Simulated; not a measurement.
# HfH3: structure and electronic properties, part 2 of 3

Aim: for HfH3, find the equilibrium cell and see whether it has a gap, which orbitals make up the states near it and how charge is shared.

DFT r2SCAN, scalar-relativistic, plane waves, PAW. Earlier steps stand in the parts before.

### 3 Relaxing cell and atoms

Input file input.yaml:

```yaml
crystal:
  lattice:
    - [4.7492681137, 0.0, 0.0]
    - [-2.3746340569, 4.1129868359, 0.0]
    - [0.0, 0.0, 3.20327]
  atoms:
    - { symbol: Hf, position: [0.66666667, 0.33333333, 0.25] }
    - { symbol: Hf, position: [0.33333333, 0.66666667, 0.75] }
    - { symbol: H, position: [0.362036, 0.181018, 0.75] }
    - { symbol: H, position: [0.818982, 0.181018, 0.75] }
    - { symbol: H, position: [0.818982, 0.637964, 0.75] }
    - { symbol: H, position: [0.637964, 0.818982, 0.25] }
    - { symbol: H, position: [0.181018, 0.818982, 0.25] }
    - { symbol: H, position: [0.181018, 0.362036, 0.25] }
basis:
  ecutwfc: 500
kpoints:
  mp_grid: { grid: [9, 9, 12] }
hamiltonian:
  xc: r2scan
scf:
  occupations: { method: gaussian, width: 0.1 }
output:
  forces: true
  stress: true
  eigenvalues: true
  write_density: true
  write_potential: true
  elf: true
  volumetric_format: npy
relax:
  adjacent_minimum: "off"
  f_tol: 0.005
  max_steps: 80
  cell: { stress_tol: 0.05 }
```

Launch:

```sh
> dft run input.yaml --threads 2 --pin off --max-ram 5120MiB --backend cpu --events-out ev --progress --plain --runs-dir out
```

What it wrote:

```text
Warning: RAYON_NUM_THREADS=2 ignored (pool sized by the plan → 2); use --threads N
Engine: dft, aarch64-unknown-linux-gnu
Pseudopotentials: kind: paw
Pseudopotential: Hf, paw, valence charge 26, recommended cutoff 500 eV (meta_gga), Hf.paw
Pseudopotential: H, paw, valence charge 1, recommended cutoff 500 eV (meta_gga), H.paw
Functional definition: r2SCAN
  parameter k0 = 0.174
  parameter k1 = 0.065
  parameter a1 = 4.9479
  exchange = r2scan_x(k0 = k0, k1 = k1, a1 = a1)
  correlation = r2scan_c
Crystal: 8 atoms, lattice volume = 62.572 Å³
Basis set: ecut = 500 eV, 1601 PW (Γ), exchange–correlation on 144×144×96 points (64 copies of the dense FFT grid, shifted against one another)
Bands: 37, of which v1, the nominal top of the filled ones, is band 29 counted from 1 (28 counted from 0)
Symmetry: 24 space group operations
Space group: P63/mmc (ITA 194), of the structure as read, at distance tolerance 4.0e-5 Å
k-points: 84 of 972
Non-local potential: Hf, projectors of the file, l = 0: 3, l = 1: 2, l = 2: 2, l = 3: 3
Non-local potential: H, projectors of the file, l = 0: 2, l = 1: 1
PAW form: soft (Blöchl's): semilocal exchange-correlation on the pseudo side does not see the compensation charge
PAW frozen core: Hf, regenerated for the run's functional (the file was generated under x = pbe(κ = 0.804, μ = 0.2195149727645171), c = pbe(β = 0.06672455060314922))
PAW one-centre angular grid: Hf, 974 points (default); XC on 160 Gauss nodes
PAW one-centre angular grid: H, 302 points (default); XC on 160 Gauss nodes
Initial density: superposition of atomic densities (neutral atoms: chi_scale 0, normalization atom), corrected by the library's trained network
Initial wavefunctions: pseudopotential atomic-orbital guess
Functional: x = r2scan, c = r2scan; τ floored in thin density (d = 2e-4 eV/Å³)
SCF iter   1: F=—  HF=-31563.712139 eV  |F-HF|=—  |Δ(HF+E_count)|=         —  Δρ=8.38e-3  dr2=3.04e-2  dr2_τ=7.00e-2  ethr=1.77e-3  ⟨swp⟩=5.4  Hψ=10633  notcnv=0  defer=20
preconditioner: auto → LDOS  [metal: Δε(μ)=0.087 eV  Ē_g=18.946 eV  σ=0.100 eV  W_gap=0.39  n_scr=26 (ndim 8)  ℏωp=34.5 eV  f_vac=0.030  D(μ)=1.81/eV (n_scr^D=8)  β→1.0]
SCF iter   2: F=—  HF=-31563.833395 eV  |F-HF|=—  |Δ(HF+E_count)|=   1.21e-1  Δρ=1.04e-2  dr2=5.44e-2  dr2_τ=1.11e-2  ethr=5.25e-5  ⟨swp⟩=5.0  Hψ=10388  notcnv=0  defer=223
SCF iter   3: F=—  HF=-31563.750786 eV  |F-HF|=—  |Δ(HF+E_count)|=   8.26e-2  Δρ=1.72e-3  dr2=1.28e-3  dr2_τ=2.50e-5  ethr=5.25e-5  ⟨swp⟩=2.0  Hψ=5939  notcnv=0  defer=223
SCF iter   4: F=—  HF=-31563.750965 eV  |F-HF|=—  |Δ(HF+E_count)|=   1.79e-4  Δρ=4.06e-4  dr2=4.63e-5  dr2_τ=1.57e-5  ethr=2.21e-6  ⟨swp⟩=2.0  Hψ=5037  notcnv=0  defer=222
SCF iter   5: F=—  HF=-31563.750945 eV  |F-HF|=—  |Δ(HF+E_count)|=   2.04e-5  Δρ=1.01e-4  dr2=3.56e-6  dr2_τ=9.96e-8  ethr=7.97e-8  ⟨swp⟩=2.0  Hψ=5305  notcnv=0  defer=222
SCF iter   6: F=-31563.750943 eV  HF=-31563.750943 eV  |F-HF|=1.53e-8  |Δ(HF+E_count)|=   1.43e-6  Δρ=1.25e-5  dr2=7.42e-8  dr2_τ=4.84e-9  ethr=1.72e-10  ⟨swp⟩=11.6  Hψ=24370  notcnv=0
SCF 1 converged in 6 iterations: F = -31563.750943 eV  dr2 = 7.42e-8
relax step   1: F+E_penalty+E_count = -31563.75094350 eV  Δ(F+E_penalty+E_count) = +0.000e0 eV  max|allowed force component| = 3.844e-2 eV/Å  Δτ_max = 0.0000 Å  P = -0.789 GPa  Ω = 62.572 Å³  (6 SCF iters, dr2 threshold 1.00e-7 eV, accepted)
Crystal: 8 atoms, lattice volume = 61.601 Å³
Basis set: ecut = 500 eV, 1565 PW (Γ), exchange–correlation on 144×144×96 points (64 copies of the dense FFT grid, shifted against one another)
Initial density: handed on by an earlier stage of this run
Initial wavefunctions: those handed on with the density
iter 1 solved again at ethr=4.79e-6 eV; its pass at ethr=3.10e-3 eV (dr2=2.78e-3 eV) is discarded
SCF iter   1: F=—  HF=-31563.719306 eV  |F-HF|=—  |Δ(HF+E_count)|=         —  Δρ=2.63e-3  dr2=2.87e-3  dr2_τ=1.79e-2  ethr=4.79e-6  ⟨swp⟩=1.8  Hψ=15483  notcnv=0
preconditioner: auto → LDOS  [metal: Δε(μ)=0.006 eV  Ē_g=18.763 eV  σ=0.100 eV  W_gap=0.03  n_scr=26 (ndim 8)  ℏωp=34.8 eV  f_vac=0.034  D(μ)=1.64/eV (n_scr^D=8)  β→1.0]
SCF iter   2: F=—  HF=-31563.739445 eV  |F-HF|=—  |Δ(HF+E_count)|=   2.01e-2  Δρ=9.49e-4  dr2=3.87e-4  dr2_τ=3.30e-5  ethr=4.79e-6  ⟨swp⟩=2.0  Hψ=5548  notcnv=0
SCF iter   3: F=—  HF=-31563.739485 eV  |F-HF|=—  |Δ(HF+E_count)|=   3.95e-5  Δρ=3.41e-4  dr2=5.53e-5  dr2_τ=9.75e-6  ethr=6.67e-7  ⟨swp⟩=2.0  Hψ=5539  notcnv=0
SCF iter   4: F=—  HF=-31563.739422 eV  |F-HF|=—  |Δ(HF+E_count)|=   6.33e-5  Δρ=1.20e-4  dr2=4.94e-6  dr2_τ=1.89e-6  ethr=9.53e-8  ⟨swp⟩=2.0  Hψ=5543  notcnv=0
SCF iter   5: F=—  HF=-31563.739419 eV  |F-HF|=—  |Δ(HF+E_count)|=   2.63e-6  Δρ=4.39e-5  dr2=7.88e-7  dr2_τ=4.40e-8  ethr=1.38e-9  ⟨swp⟩=10.8  Hψ=28204  notcnv=0
SCF iter   6: F=-31563.739418 eV  HF=-31563.739418 eV  |F-HF|=1.09e-7  |Δ(HF+E_count)|=   3.96e-7  Δρ=1.05e-5  dr2=3.79e-8  dr2_τ=1.78e-9  ethr=1.36e-9  ⟨swp⟩=9.5  Hψ=25758  notcnv=0
SCF 2 converged in 6 iterations: F = -31563.739418 eV  dr2 = 3.79e-8
relax step   2: F+E_penalty+E_count = -31563.73941838 eV  Δ(F+E_penalty+E_count) = +1.153e-2 eV  max|allowed force component| = 1.504e-1 eV/Å  Δτ_max = 0.0240 Å  P = +1.505 GPa  Ω = 61.601 Å³  energy of the carried Pulay correction = +2.247e-4 eV  (6 SCF iters, dr2 threshold 8.00e-7 eV, rejected (line search))
Crystal: 8 atoms, lattice volume = 61.932 Å³
iter 1 solved again at ethr=3.10e-6 eV; its pass at ethr=3.10e-3 eV (dr2=1.80e-3 eV) is discarded
SCF iter   1: F=—  HF=-31563.748731 eV  |F-HF|=—  |Δ(HF+E_count)|=         —  Δρ=2.10e-3  dr2=1.79e-3  dr2_τ=5.07e-3  ethr=3.10e-6  ⟨swp⟩=2.2  Hψ=14507  notcnv=0
preconditioner: auto → LDOS  [metal: Δε(μ)=0.031 eV  Ē_g=18.766 eV  σ=0.100 eV  W_gap=0.17  n_scr=26 (ndim 8)  ℏωp=34.7 eV  f_vac=0.032  D(μ)=1.78/eV (n_scr^D=8)  β→1.0]
SCF iter   2: F=—  HF=-31563.753215 eV  |F-HF|=—  |Δ(HF+E_count)|=   4.48e-3  Δρ=4.71e-4  dr2=9.24e-5  dr2_τ=7.13e-6  ethr=3.09e-6  ⟨swp⟩=2.0  Hψ=5559  notcnv=0
SCF iter   3: F=—  HF=-31563.753261 eV  |F-HF|=—  |Δ(HF+E_count)|=   4.60e-5  Δρ=2.07e-4  dr2=1.91e-5  dr2_τ=3.66e-6  ethr=1.59e-7  ⟨swp⟩=2.0  Hψ=5539  notcnv=0
SCF iter   4: F=—  HF=-31563.753222 eV  |F-HF|=—  |Δ(HF+E_count)|=   3.89e-5  Δρ=5.28e-5  dr2=8.61e-7  dr2_τ=4.70e-7  ethr=3.30e-8  ⟨swp⟩=2.0  Hψ=5540  notcnv=0
SCF iter   5: F=—  HF=-31563.753223 eV  |F-HF|=—  |Δ(HF+E_count)|=   1.41e-6  Δρ=1.92e-5  dr2=1.43e-7  dr2_τ=6.50e-9  ethr=1.48e-9  ⟨swp⟩=2.0  Hψ=5539  notcnv=0
SCF iter   6: F=—  HF=-31563.753223 eV  |F-HF|=—  |Δ(HF+E_count)|=   5.95e-8  Δρ=4.22e-6  dr2=5.28e-9  dr2_τ=2.32e-10  ethr=2.46e-10  ⟨swp⟩=2.0  Hψ=5539  notcnv=0
SCF iter   7: F=—  HF=-31563.753223 eV  |F-HF|=—  |Δ(HF+E_count)|=   3.26e-9  Δρ=5.51e-7  dr2=9.07e-11  dr2_τ=4.01e-12  ethr=9.11e-12  ⟨swp⟩=2.0  Hψ=5543  notcnv=0
SCF iter   8: F=-31563.753223 eV  HF=-31563.753223 eV  |F-HF|=3.64e-12  |Δ(HF+E_count)|=  1.64e-10  Δρ=4.76e-8  dr2=1.02e-12  dr2_τ=1.75e-13  ethr=1.00e-12  ⟨swp⟩=6.3  Hψ=15827  notcnv=0
the search or the solves at the SCF's close seem to have found levels that the self-consistency loop had missed (the run counts 1). By its estimate they hold under 1e-12 electrons; where the run keeps them, the occupations were computed again with them
SCF 3 converged in 8 iterations: F = -31563.753223 eV  dr2 = 1.02e-12
relax step   3: F+E_penalty+E_count = -31563.75322312 eV  Δ(F+E_penalty+E_count) = -2.280e-3 eV  max|allowed force component| = 4.654e-3 eV/Å  Δτ_max = 0.0011 Å  P = +0.341 GPa  Ω = 61.932 Å³  energy of the carried Pulay correction = +1.477e-4 eV  (8 SCF iters, accepted)
[... 10 lines left out ...]
relax step   4: F+E_penalty+E_count = -31563.75338689 eV  Δ(F+E_penalty+E_count) = -1.638e-4 eV  max|allowed force component| = 3.803e-3 eV/Å  Δτ_max = 0.0016 Å  P = -0.076 GPa  Ω = 62.117 Å³  energy of the carried Pulay correction = +1.048e-4 eV  (5 SCF iters, dr2 threshold 6.59e-7 eV, accepted)
[... 9 lines left out ...]
relax step   5: F+E_penalty+E_count = -31563.75340716 eV  Δ(F+E_penalty+E_count) = -2.027e-5 eV  max|allowed force component| = 3.343e-3 eV/Å  Δτ_max = 0.0011 Å  P = +0.034 GPa  Ω = 62.118 Å³  energy of the carried Pulay correction = +1.045e-4 eV  (5 SCF iters, dr2 threshold 9.37e-8 eV, accepted)
[... 9 lines left out ...]
relax step   6: F+E_penalty+E_count = -31563.75341742 eV  Δ(F+E_penalty+E_count) = -1.026e-5 eV  max|allowed force component| = 4.970e-5 eV/Å  Δτ_max = 0.0005 Å  P = -0.000 GPa  Ω = 62.114 Å³  energy of the carried Pulay correction = +1.055e-4 eV  (5 SCF iters, dr2 threshold 1.80e-8 eV, accepted)
Initial wavefunctions: pseudopotential atomic-orbital guess (no wavefunctions were taken with the density)
iter 1 solved again at ethr=7.42e-8 eV; its pass at ethr=3.10e-3 eV (dr2=4.31e-5 eV) is discarded
SCF iter   1: F=—  HF=-31563.753307 eV  |F-HF|=—  |Δ(HF+E_count)|=         —  Δρ=1.10e-5  dr2=6.78e-9  dr2_τ=2.41e-8  ethr=7.42e-8  ⟨swp⟩=3.6  Hψ=19212  notcnv=0
eigensolver tolerance schedule: the retry pair's looser diagonalisation over-reported the residual by 6345.19 of it (diagonalisation noise at 0.18 of the residual, at the tolerance the schedule requests for it); recorded, not acted on — ethr = c·dr2/N_el stays at c = 1.0e-1
preconditioner: auto → LDOS  [metal: Δε(μ)=0.033 eV  Ē_g=18.754 eV  σ=0.100 eV  W_gap=0.18  n_scr=26 (ndim 8)  ℏωp=34.6 eV  f_vac=0.034  D(μ)=1.76/eV (n_scr^D=8)  β→1.0]
SCF iter   2: F=—  HF=-31563.753308 eV  |F-HF|=—  |Δ(HF+E_count)|=   1.41e-6  Δρ=8.92e-7  dr2=5.09e-10  dr2_τ=3.37e-11  ethr=1.17e-11  ⟨swp⟩=3.0  Hψ=6481  notcnv=0
SCF iter   3: F=—  HF=-31563.753308 eV  |F-HF|=—  |Δ(HF+E_count)|=  3.49e-10  Δρ=7.25e-7  dr2=2.22e-10  dr2_τ=5.79e-11  ethr=1.00e-12  ⟨swp⟩=8.4  Hψ=17968  notcnv=0
SCF iter   4: F=-31563.753308 eV  HF=-31563.753308 eV  |F-HF|=3.27e-11  |Δ(HF+E_count)|=  3.97e-10  Δρ=1.46e-7  dr2=8.37e-12  dr2_τ=1.54e-12  ethr=1.00e-12  ⟨swp⟩=4.3  Hψ=16100  notcnv=0
SCF 7 converged in 4 iterations: F = -31563.753308 eV  dr2 = 8.37e-12
relax step   7: F+E_penalty+E_count = -31563.75330845 eV  Δ(F+E_penalty+E_count) = +1.090e-4 eV  max|allowed force component| = 6.001e-5 eV/Å  Δτ_max = 0.0000 Å  P = -0.003 GPa  Ω = 62.114 Å³  stress off target by 6.11e-3 GPa  SCF on the basis re-selected at this cell (its energy is not comparable with the rows above)  (4 SCF iters)
basis re-selected at this cell: Δ(F+E_penalty+E_count) = +1.090e-4 eV, ΔP = -0.003 GPa vs the last step (what re-selecting the basis moved, of the pressure what is left beyond the Pulay correction that the steps carried, after the strain that the cell walked since its last selection, with what the two solves' SCF thresholds leave and, on support functions, any second-order correction that the steps lacked; it is no measure of the basis error at this ecutwfc). This SCF's stress stands 6.11e-3 GPa from its target on what of the cell is left free (relax.cell.stress_tol is 5.00e-2 GPa) and its largest allowed force component is 6.00e-5 eV/Å (relax.f_tol is 5.00e-3 eV/Å): within both
SCF converged after 4 iterations
Free energy (F): -31563.753308 eV
Harris-Foulkes:  -31563.753308 eV  (|F-HF|=3.27e-11)
Internal energy: -31563.744494 eV  (E = F + TS)
E sigma→0 (E₀):  -31563.748901 eV
Entropy (-TS):   -0.008815 eV (-1.102 meV/atom)
Fermi energy:    15.721900 eV
--- Per-component energies (eV) ---
  E_band       = -174.298516
  E_kinetic    = 932.775347
  E_local      = -12142.388966  (includes V_loc(G=0)·N_el)
  E_nonlocal   = -2489.080256
  E_hartree    = 5657.713268
  E_xc         = -622.954200
  E_vxc        = -665.249116  (∫ρ·V_xc dr)
  E_paw        = -13905.988039  (= ΣΔE_a)
  E_vpaw       = 2841.878367  (= ΣTr[D̂ρ^β])
  E_aug_tail   = -0.002836  (compensation charges beyond the density's cutoff)
  E_vtau       = 32.342141  (kinetic-family band-sum trace: ∫τ·v_τ [+ j·A + Jᵃ·Aᵃ] dr)
  E_ewald      = -8994.461855
  E_core_change = 0.643044  (= ΣΔE_core)
  E_smearing   = -0.008815  (= −TS)
  E_closure    = 0.000000  (closes the sum)
  Σ components = -31563.753308   (vs F -31563.753308, Δ=0.00e0)
--- Forces (eV/Å), atoms counted from 1 ---
  atom   1  Hf    -0.00000000    -0.00000000     0.00000000
  atom   2  Hf     0.00000000     0.00000000     0.00000000
  atom   3  H     -0.00005197    -0.00003001     0.00000000
  atom   4  H      0.00005197    -0.00003001     0.00000000
  atom   5  H     -0.00000000     0.00006001     0.00000000
  atom   6  H      0.00005197     0.00003001     0.00000000
  atom   7  H     -0.00005197     0.00003001     0.00000000
  atom   8  H      0.00000000    -0.00006001     0.00000000
  max |Σ_I F_I| component: 7.56e-18 eV/Å
--- Stress (GPa, compression-positive) ---
       -0.001161       0.000000       0.000000
        0.000000      -0.001161       0.000000
        0.000000       0.000000      -0.006107
  P = ⅓ Tr σ = -0.0028 GPa (-0.028 kbar)
--- Band table (eV; the first three rows and the last of 84) ---
  k-point 0: bands = ["-48.7606", "-48.6918", "-17.0154", "-17.0154", "-16.7297", "-16.5996", "-16.5996", "-16.4885", "2.7876", "2.7876", "2.8298", "2.8298", "2.8386", "2.8405", "2.8472", "2.8472", "2.8522", "2.8604", "2.8604", "2.8710", "2.8825", "2.8897", "3.7348", "8.4810", "9.5270", "9.5270", "12.5086", "12.5086", "15.3580", "16.8629", "16.8629", "18.5148", "18.5148", "19.4526", "19.4526", "21.5279", "23.3096"]
  k-point 1: bands = ["-48.7581", "-48.6917", "-17.0045", "-17.0045", "-16.7579", "-16.6026", "-16.6026", "-16.5263", "2.7913", "2.7913", "2.8319", "2.8319", "2.8394", "2.8415", "2.8465", "2.8465", "2.8491", "2.8594", "2.8594", "2.8711", "2.8818", "2.8857", "3.8902", "8.6060", "9.4931", "9.4931", "12.2658", "12.2658", "15.5459", "16.8785", "16.8785", "18.5194", "18.5194", "19.8892", "19.8892", "21.5935", "22.0112"]
  k-point 2: bands = ["-48.7510", "-48.6914", "-16.9733", "-16.9733", "-16.8334", "-16.6290", "-16.6121", "-16.6121", "2.8019", "2.8019", "2.8372", "2.8372", "2.8416", "2.8418", "2.8442", "2.8445", "2.8445", "2.8571", "2.8571", "2.8709", "2.8756", "2.8798", "4.3395", "8.9150", "9.4046", "9.4046", "11.6749", "11.6749", "16.1051", "16.9641", "16.9641", "18.6627", "18.6627", "20.4344", "20.9170", "20.9170", "21.7831"]
  k-point 83: bands = ["-48.7059", "-48.7059", "-17.2130", "-17.2130", "-16.7576", "-16.7576", "-16.6162", "-16.6162", "2.8129", "2.8129", "2.8272", "2.8272", "2.8322", "2.8322", "2.8561", "2.8561", "2.8590", "2.8590", "2.8594", "2.8594", "2.8825", "2.8825", "9.0870", "9.0870", "9.2455", "9.2455", "9.7235", "9.7235", "15.6548", "15.6548", "17.7259", "17.7259", "18.5482", "18.5482", "21.3757", "21.3757", "22.7625"]
--- Relaxed structure (6 steps of the walk, 5 accepted, 1 SCFs on fresh bases) ---
  F+E_penalty+E_count = -31563.75330845 eV   max|allowed force component| = 6.001e-5 eV/Å   (the final SCF, on the basis selected at the relaxed cell)
  cell:  # Å, volume = 62.1144 Å³
    - [4.725004763419144, 2.8720028962026932e-11, 0.0]
    - [-2.362502381734444, 4.0919741581091, 0.0]
    - [0.0, 0.0, 3.2126013004072034]
  atoms:
    - { symbol: Hf, position: [0.6666666666666665, 0.3333333333333333, 0.24999999999999997] }
    - { symbol: Hf, position: [0.33333333333333326, 0.6666666666666665, 0.7499999999999999] }
    - { symbol: H, position: [0.36281613739171326, 0.18140806869585666, 0.7499999999999999] }
    - { symbol: H, position: [0.8185919313041432, 0.18140806869585663, 0.7499999999999999] }
    - { symbol: H, position: [0.8185919313041432, 0.6371838626082865, 0.7499999999999999] }
    - { symbol: H, position: [0.6371838626082866, 0.8185919313041432, 0.24999999999999997] }
    - { symbol: H, position: [0.1814080686958566, 0.8185919313041433, 0.24999999999999997] }
    - { symbol: H, position: [0.18140806869585663, 0.36281613739171326, 0.24999999999999997] }
```

It took 96 s on 2 threads of Arm Neoverse V1, shared host; peak memory 0.63 GiB.

Step by step:

| step | energy from step 1 (eV/cell) | largest force component (eV/Å) | pressure (GPa) | volume (Å³) |
| --- | --- | --- | --- | --- |
| 1 | 0.0000 | 0.0384 | -0.79 | 62.57 |
| 2 | 0.0115 | 0.1504 | 1.51 | 61.60 |
| 3 | -0.0023 | 0.0047 | 0.34 | 61.93 |
| 4 | -0.0024 | 0.0038 | -0.08 | 62.12 |
| 5 | -0.0025 | 0.0033 | 0.03 | 62.12 |
| 6 | -0.0025 | 0.0001 | 0.00 | 62.11 |
| 7 | -0.0024 | 0.0001 | 0.00 | 62.11 |

Step 1 is the start. Step 7 repeats the geometry before it on a plane-wave basis chosen anew for that cell, so its energy need not be comparable with the rows above. Step 2 was tried and not accepted.

|  | before | after | change |
| --- | --- | --- | --- |
| a (Å) | 4.749 | 4.725 | -0.5 % |
| b (Å) | 4.749 | 4.725 | -0.5 % |
| c (Å) | 3.203 | 3.213 | +0.3 % |
| volume (Å³/atom) | 7.82 | 7.76 | -0.7 % |
| shortest distance (Å) | 2.033 | 2.031 | -0.1 % |
| space group (0.01 Å) | P6_3/mmc | P6_3/mmc | same |

Forces and stress were held to the start's 24 operations: a distortion of lower symmetry was not tested.

Density in a lattice plane of the grid's cell (edges 4.73 and 4.73 Å, at 0.250 of the third edge), which holds Hf and H.

Values in e/Å³, 12 rows by 12 columns:
```
 0.05  0.13  0.39  0.62  0.40  0.25  0.25  0.40  0.62  0.39  0.13  0.05
 0.11  0.39  1.51  1.00  0.37  0.24  0.37  1.00  1.50  0.39  0.11  0.06
 0.21  0.62  1.00  0.50  0.25  0.25  0.50  1.01  0.62  0.21  0.09  0.09
 0.26  0.40  0.37  0.25  0.20  0.25  0.38  0.40  0.26  0.16  0.13  0.16
 0.25  0.25  0.24  0.25  0.25  0.25  0.25  0.25  0.29  0.50  0.50  0.29
 0.24  0.25  0.37  0.50  0.38  0.25  0.24  0.55  2.53  4.76  2.53  0.55
 0.25  0.40  1.00  1.01  0.40  0.25  0.55  4.71 17.67 17.67  4.71  0.55
 0.26  0.62  1.50  0.62  0.26  0.29  2.53 17.67 34.45 17.67  2.53  0.29
 0.21  0.39  0.39  0.21  0.16  0.50  4.76 17.67 17.67  4.76  0.50  0.16
 0.11  0.13  0.11  0.09  0.13  0.50  2.53  4.71  2.53  0.50  0.13  0.09
 0.05  0.05  0.06  0.09  0.16  0.29  0.55  0.55  0.29  0.16  0.09  0.06
 0.03  0.05  0.11  0.21  0.26  0.25  0.24  0.25  0.26  0.21  0.11  0.05
```
Columns run along the first of these edges and rows up along the second, over one cell in 12 and 12 even steps from the bottom left corner. Atoms in the plane (fractional): Hf at (0.67, 0.33), H at (0.64, 0.82), H at (0.18, 0.82), H at (0.18, 0.36).

ELF in the same plane.

Ten even steps from ' ' (0.02) to '@' (1.00):
```
    --**%%@@@@%%##**==----++**%%@@@@@@%%**::    
  --##@@@@@@@@@@%%**====++##%%@@@@@@@@@@**::    
::##@@@@@@@@@@@@##++--==**@@@@@@@@@@@@%%==..    
++%%@@@@@@@@@@%%++----++%%@@@@@@@@@@@@**::    ..
**@@@@@@@@@@%%++::..::++%%@@@@@@@@@@**::      ::
**%%@@@@@@##++::....::++%%@@@@@@%%++::      ..--
++######**==::......::++**####**==::          ::
--++++==--::::::::::--==++++==::................
::--========++++========--::....::--====--::....
::--==**##%%%%%%##**==--::..::--**######**--....
::==##%%@@@@@@@@%%**==::..::++##%%%%%%%%##==::..
--**%%@@@@@@@@@@%%++::..::++##%%%%%%%%%%##==....
++%%@@@@@@@@@@@@**::..::++##%%%%####%%%%**--....
**@@@@@@@@@@@@##--....--##%%%%####%%%%##==..  ::
**@@@@@@@@@@**--..  ..++##%%%%%%%%%%##++..  ..--
++##%%%%##++::      ::==####%%####**==..    ..::
::======::..        ..--++****++==--..        ..
  ....              ....::----::....            
          ..::::::................::::::..      
      ..--++****++==--::::::--==++****++--..    
```
Columns run along the first of these edges and rows up along the second, over one cell in 24 and 20 even steps from the bottom left corner. Atoms in the plane (fractional): Hf at (0.67, 0.33), H at (0.64, 0.82), H at (0.18, 0.82), H at (0.18, 0.36).

Both are smooth fields of the valence electrons: close to the nuclei they are not physical.

The highest ELF values outside the cores: 1.00 at H.

[end of part 2 of 3]
